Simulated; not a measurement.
# GeNH2 (doublet): B3LYP, r2SCAN0 over a scan of the twist about Ge1–N2, cc-pVDZ, part 2 of 2

Gaussian basis; cc-pVDZ, all electrons in the functionals.

## (15) r2SCAN0, 43.6°

in.yaml reads:

```yaml
crystal:
  periodic: [false, false, false]
  atoms:
    - {symbol: Ge, position_ang: [0.006315, -0.053080, 0.287324]}
    - {symbol: N, position_ang: [0.006315, 0.196668, -1.407157]}
    - {symbol: H, position_ang: [0.006315, 1.383100, 0.948239]}
    - {symbol: H, position_ang: [-0.549172, -0.290741, -2.100638]}
basis:
  gaussian: {orbitals: cc-pVDZ}
magnetization: {spin_polarized: true, initial_magnetization: 1}
hamiltonian: {xc: {name: r2SCAN0}}
```

Run with:

```
dft run in.yaml --threads 1 --pin off --events-out ev --progress --plain --max-ram 2393MiB
```

Standard output (excerpt; [...] marks lines left out):

```text
Functional definition: r2SCAN0
  name "r2SCAN0"
  cite "Bursch, Neugebauer, Ehlert & Grimme, J. Chem. Phys. 156, 134105 (2022) doi:10.1063/5.0086040"
  cite "Furness, Kaplan, Ning, Perdew & Sun, J. Phys. Chem. Lett. 11, 8208 (2020) doi:10.1021/acs.jpclett.0c02405"
  cite "Furness, Kaplan, Ning, Perdew & Sun, J. Phys. Chem. Lett. 11, 9248 (2020) doi:10.1021/acs.jpclett.0c03077"
  parent r2scan
[...]
551 factors; integrals over basis functions are off by at most 1.2e-3 eV
[...]
mean field -58035.68484770 eV, -2132.7720801529 hartree, gradient 6.3e-5 eV, S^2 0.785784; 2 other end points of the search recorded, 0 dependent functions left out
reference -58035.68485481 eV, -2132.7720804141 hartree; 21, 20 occupied and 30, 31 virtual orbitals, 551 factors
Total energy: -58035.68485481 eV, -2132.7720804141 hartree
```

It took 3.4 s on 1 thread of Intel Xeon Platinum 8488C, shared host.

From the report: ⟨S²⟩ of the determinant 0.786 (pure doublet: 0.75).

From 0.0°: +11.3 kJ/mol.

## (16) r2SCAN0, 61.7°

in.yaml reads:

```yaml
crystal:
  periodic: [false, false, false]
  atoms:
    - {symbol: Ge, position_ang: [0.008063, -0.055345, 0.286990]}
    - {symbol: N, position_ang: [0.008063, 0.194403, -1.407491]}
    - {symbol: H, position_ang: [0.008063, 1.380835, 0.947905]}
    - {symbol: H, position_ang: [-0.701159, -0.093717, -2.071599]}
basis:
  gaussian: {orbitals: cc-pVDZ}
magnetization: {spin_polarized: true, initial_magnetization: 1}
hamiltonian: {xc: {name: r2SCAN0}}
```

Same command.

Standard output (excerpt; [...] marks lines left out):

```text
Functional definition: r2SCAN0
  name "r2SCAN0"
  cite "Bursch, Neugebauer, Ehlert & Grimme, J. Chem. Phys. 156, 134105 (2022) doi:10.1063/5.0086040"
  cite "Furness, Kaplan, Ning, Perdew & Sun, J. Phys. Chem. Lett. 11, 8208 (2020) doi:10.1021/acs.jpclett.0c02405"
  cite "Furness, Kaplan, Ning, Perdew & Sun, J. Phys. Chem. Lett. 11, 9248 (2020) doi:10.1021/acs.jpclett.0c03077"
  parent r2scan
[...]
551 factors; integrals over basis functions are off by at most 1.2e-3 eV
[...]
mean field -58035.59137397 eV, -2132.7686450568 hartree, gradient 6.4e-5 eV, S^2 0.783297; 2 other end points of the search recorded, 0 dependent functions left out
reference -58035.59138101 eV, -2132.7686453156 hartree; 21, 20 occupied and 30, 31 virtual orbitals, 551 factors
Total energy: -58035.59138101 eV, -2132.7686453156 hartree
```

Wall time 3.4 s (1 thread of Intel Xeon Platinum 8488C, shared host).

From the report: ⟨S²⟩ of the determinant 0.783 (pure doublet: 0.75).

From 0.0°: +20.3 kJ/mol.

## (17) r2SCAN0, 75.1°

in.yaml reads:

```yaml
crystal:
  periodic: [false, false, false]
  atoms:
    - {symbol: Ge, position_ang: [0.008849, -0.057311, 0.286700]}
    - {symbol: N, position_ang: [0.008849, 0.192437, -1.407781]}
    - {symbol: H, position_ang: [0.008849, 1.378869, 0.947615]}
    - {symbol: H, position_ang: [-0.769564, 0.077206, -2.046406]}
basis:
  gaussian: {orbitals: cc-pVDZ}
magnetization: {spin_polarized: true, initial_magnetization: 1}
hamiltonian: {xc: {name: r2SCAN0}}
```

The command is unchanged.

Standard output (excerpt; [...] marks lines left out):

```text
Functional definition: r2SCAN0
  name "r2SCAN0"
  cite "Bursch, Neugebauer, Ehlert & Grimme, J. Chem. Phys. 156, 134105 (2022) doi:10.1063/5.0086040"
  cite "Furness, Kaplan, Ning, Perdew & Sun, J. Phys. Chem. Lett. 11, 8208 (2020) doi:10.1021/acs.jpclett.0c02405"
  cite "Furness, Kaplan, Ning, Perdew & Sun, J. Phys. Chem. Lett. 11, 9248 (2020) doi:10.1021/acs.jpclett.0c03077"
  parent r2scan
[...]
551 factors; integrals over basis functions are off by at most 1.2e-3 eV
[...]
mean field -58035.52567740 eV, -2132.7662307524 hartree, gradient 4.5e-5 eV, S^2 0.776792; 2 other end points of the search recorded, 0 dependent functions left out
reference -58035.52568437 eV, -2132.7662310083 hartree; 21, 20 occupied and 30, 31 virtual orbitals, 551 factors
Total energy: -58035.52568437 eV, -2132.7662310083 hartree
```

It took 4.2 s on 1 thread of Intel Xeon Platinum 8488C, shared host.

From the report: ⟨S²⟩ of the determinant 0.777 (pure doublet: 0.75).

From 0.0°: +26.7 kJ/mol.

## (18) r2SCAN0, 90.0°

in.yaml reads:

```yaml
crystal:
  periodic: [false, false, false]
  atoms:
    - {symbol: Ge, position_ang: [0.009157, -0.059640, 0.286357]}
    - {symbol: N, position_ang: [0.009157, 0.190108, -1.408124]}
    - {symbol: H, position_ang: [0.009157, 1.376540, 0.947272]}
    - {symbol: H, position_ang: [-0.796340, 0.279783, -2.016549]}
basis:
  gaussian: {orbitals: cc-pVDZ}
magnetization: {spin_polarized: true, initial_magnetization: 1}
hamiltonian: {xc: {name: r2SCAN0}}
```

Same command.

Standard output (excerpt; [...] marks lines left out):

```text
Functional definition: r2SCAN0
  name "r2SCAN0"
  cite "Bursch, Neugebauer, Ehlert & Grimme, J. Chem. Phys. 156, 134105 (2022) doi:10.1063/5.0086040"
  cite "Furness, Kaplan, Ning, Perdew & Sun, J. Phys. Chem. Lett. 11, 8208 (2020) doi:10.1021/acs.jpclett.0c02405"
  cite "Furness, Kaplan, Ning, Perdew & Sun, J. Phys. Chem. Lett. 11, 9248 (2020) doi:10.1021/acs.jpclett.0c03077"
  parent r2scan
[...]
551 factors; integrals over basis functions are off by at most 1.2e-3 eV
[...]
mean field -58035.47014484 eV, -2132.7641899684 hartree, gradient 3.2e-5 eV, S^2 0.776264; 2 other end points of the search recorded, 0 dependent functions left out
reference -58035.47015176 eV, -2132.7641902226 hartree; 21, 20 occupied and 30, 31 virtual orbitals, 551 factors
Total energy: -58035.47015176 eV, -2132.7641902226 hartree
```

It took 3.5 s on 1 thread of Intel Xeon Platinum 8488C, shared host.

From the report: ⟨S²⟩ of the determinant 0.776 (pure doublet: 0.75).

From 0.0°: +32.0 kJ/mol.

## (19) r2SCAN0, 120.0°

in.yaml reads:

```yaml
crystal:
  periodic: [false, false, false]
  atoms:
    - {symbol: Ge, position_ang: [0.007930, -0.064170, 0.285689]}
    - {symbol: N, position_ang: [0.007930, 0.185578, -1.408792]}
    - {symbol: H, position_ang: [0.007930, 1.372010, 0.946604]}
    - {symbol: H, position_ang: [-0.689651, 0.673697, -1.958490]}
basis:
  gaussian: {orbitals: cc-pVDZ}
magnetization: {spin_polarized: true, initial_magnetization: 1}
hamiltonian: {xc: {name: r2SCAN0}}
```

The command is unchanged.

Standard output (excerpt; [...] marks lines left out):

```text
Functional definition: r2SCAN0
  name "r2SCAN0"
  cite "Bursch, Neugebauer, Ehlert & Grimme, J. Chem. Phys. 156, 134105 (2022) doi:10.1063/5.0086040"
  cite "Furness, Kaplan, Ning, Perdew & Sun, J. Phys. Chem. Lett. 11, 8208 (2020) doi:10.1021/acs.jpclett.0c02405"
  cite "Furness, Kaplan, Ning, Perdew & Sun, J. Phys. Chem. Lett. 11, 9248 (2020) doi:10.1021/acs.jpclett.0c03077"
  parent r2scan
[...]
551 factors; integrals over basis functions are off by at most 1.2e-3 eV
[...]
mean field -58035.39269046 eV, -2132.7613435724 hartree, gradient 5.1e-5 eV, S^2 0.810353; 2 other end points of the search recorded, 0 dependent functions left out
reference -58035.39269747 eV, -2132.7613438300 hartree; 21, 20 occupied and 30, 31 virtual orbitals, 551 factors
Total energy: -58035.39269747 eV, -2132.7613438300 hartree
```

Run time: 3.4 s. Hardware: 1 thread of Intel Xeon Platinum 8488C, shared host.

From the report: ⟨S²⟩ of the determinant 0.810 (pure doublet: 0.75).

From 0.0°: +39.5 kJ/mol.

## (20) r2SCAN0, 150.0°

in.yaml reads:

```yaml
crystal:
  periodic: [false, false, false]
  atoms:
    - {symbol: Ge, position_ang: [0.004579, -0.067486, 0.285200]}
    - {symbol: N, position_ang: [0.004579, 0.182262, -1.409281]}
    - {symbol: H, position_ang: [0.004579, 1.368694, 0.946115]}
    - {symbol: H, position_ang: [-0.398170, 0.962063, -1.915988]}
basis:
  gaussian: {orbitals: cc-pVDZ}
magnetization: {spin_polarized: true, initial_magnetization: 1}
hamiltonian: {xc: {name: r2SCAN0}}
```

Launched as before.

Standard output (excerpt; [...] marks lines left out):

```text
Functional definition: r2SCAN0
  name "r2SCAN0"
  cite "Bursch, Neugebauer, Ehlert & Grimme, J. Chem. Phys. 156, 134105 (2022) doi:10.1063/5.0086040"
  cite "Furness, Kaplan, Ning, Perdew & Sun, J. Phys. Chem. Lett. 11, 8208 (2020) doi:10.1021/acs.jpclett.0c02405"
  cite "Furness, Kaplan, Ning, Perdew & Sun, J. Phys. Chem. Lett. 11, 9248 (2020) doi:10.1021/acs.jpclett.0c03077"
  parent r2scan
[...]
551 factors; integrals over basis functions are off by at most 1.2e-3 eV
[...]
mean field -58035.22460923 eV, -2132.7551667010 hartree, gradient 4.6e-5 eV, S^2 0.832926; 4 other end points of the search recorded, 0 dependent functions left out
reference -58035.22461623 eV, -2132.7551669583 hartree; 21, 20 occupied and 30, 31 virtual orbitals, 551 factors
Total energy: -58035.22461623 eV, -2132.7551669583 hartree
```

It took 4.1 s on 1 thread of Intel Xeon Platinum 8488C, shared host.

From the report: ⟨S²⟩ of the determinant 0.833 (pure doublet: 0.75).

From 0.0°: +55.7 kJ/mol.

## (21) r2SCAN0, 180.0°

in.yaml reads:

```yaml
crystal:
  periodic: [false, false, false]
  atoms:
    - {symbol: Ge, position_ang: [0.000000, -0.068699, 0.285021]}
    - {symbol: N, position_ang: [0.000000, 0.181049, -1.409460]}
    - {symbol: H, position_ang: [0.000000, 1.367481, 0.945936]}
    - {symbol: H, position_ang: [0.000000, 1.067612, -1.900431]}
basis:
  gaussian: {orbitals: cc-pVDZ}
magnetization: {spin_polarized: true, initial_magnetization: 1}
hamiltonian: {xc: {name: r2SCAN0}}
```

Same command.

Standard output (excerpt; [...] marks lines left out):

```text
Functional definition: r2SCAN0
  name "r2SCAN0"
  cite "Bursch, Neugebauer, Ehlert & Grimme, J. Chem. Phys. 156, 134105 (2022) doi:10.1063/5.0086040"
  cite "Furness, Kaplan, Ning, Perdew & Sun, J. Phys. Chem. Lett. 11, 8208 (2020) doi:10.1021/acs.jpclett.0c02405"
  cite "Furness, Kaplan, Ning, Perdew & Sun, J. Phys. Chem. Lett. 11, 9248 (2020) doi:10.1021/acs.jpclett.0c03077"
  parent r2scan
[...]
551 factors; integrals over basis functions are off by at most 1.2e-3 eV
[...]
mean field -58034.99634032 eV, -2132.7467779733 hartree, gradient 8.6e-6 eV, S^2 0.766442; 5 other end points of the search recorded, 0 dependent functions left out
reference -58034.99634728 eV, -2132.7467782293 hartree; 21, 20 occupied and 30, 31 virtual orbitals, 551 factors
Total energy: -58034.99634728 eV, -2132.7467782293 hartree
```

Wall time 6 s (1 thread of Intel Xeon Platinum 8488C, shared host).

From the report: ⟨S²⟩ of the determinant 0.766 (pure doublet: 0.75).

From 0.0°: +77.7 kJ/mol.

## (22) Against the wave-function levels

No level is safe as a reference over these points; UCCSD(T) serves as a yardstick only. It comes from earlier runs at the same points. Energies in kJ/mol, counted from 0.0°; blanks weren't run or aren't comparable.

```
   level  0.0°  12.2°  30.0°  43.6°  61.7°  75.1°  90.0°  120.0°  150.0°  180.0°
UCCSD(T)   0.0    1.9    8.8   16.9   29.0   36.9   42.7    49.8    62.7    68.7
   B3LYP   0.0    1.1    6.5   13.0   23.1   30.0   35.8    43.6    57.8    73.7
 r2SCAN0   0.0    1.0    5.6   11.3   20.3   26.7   32.0    39.5    55.7    77.7
```

Largest miss and mean time a point (UCCSD(T) took 11 s a point; shared hosts):

```
  level  largest miss (kJ/mol)  where  time a point
  B3LYP                   -6.9  90.0°         1.7 s
r2SCAN0                  -10.7  90.0°         3.9 s
```

## (23) Results

What follows sums up all 2 parts.

```
                  quantity                 value
span of the UCCSD(T) curve           68.7 kJ/mol
       largest miss, B3LYP   -6.9 kJ/mol (90.0°)
     largest miss, r2SCAN0  -10.7 kJ/mol (90.0°)
```

**Reading.** Of the functionals, B3LYP keep the smallest largest miss at the points compared (at most 6.9 kJ/mol) and r2SCAN0 strays most (10.7 kJ/mol, at 90.0°). Functionals and the yardstick converge differently with the basis, so part of each miss in cc-pVDZ is the basis. The yardstick itself may be off where one determinant is a poor start.
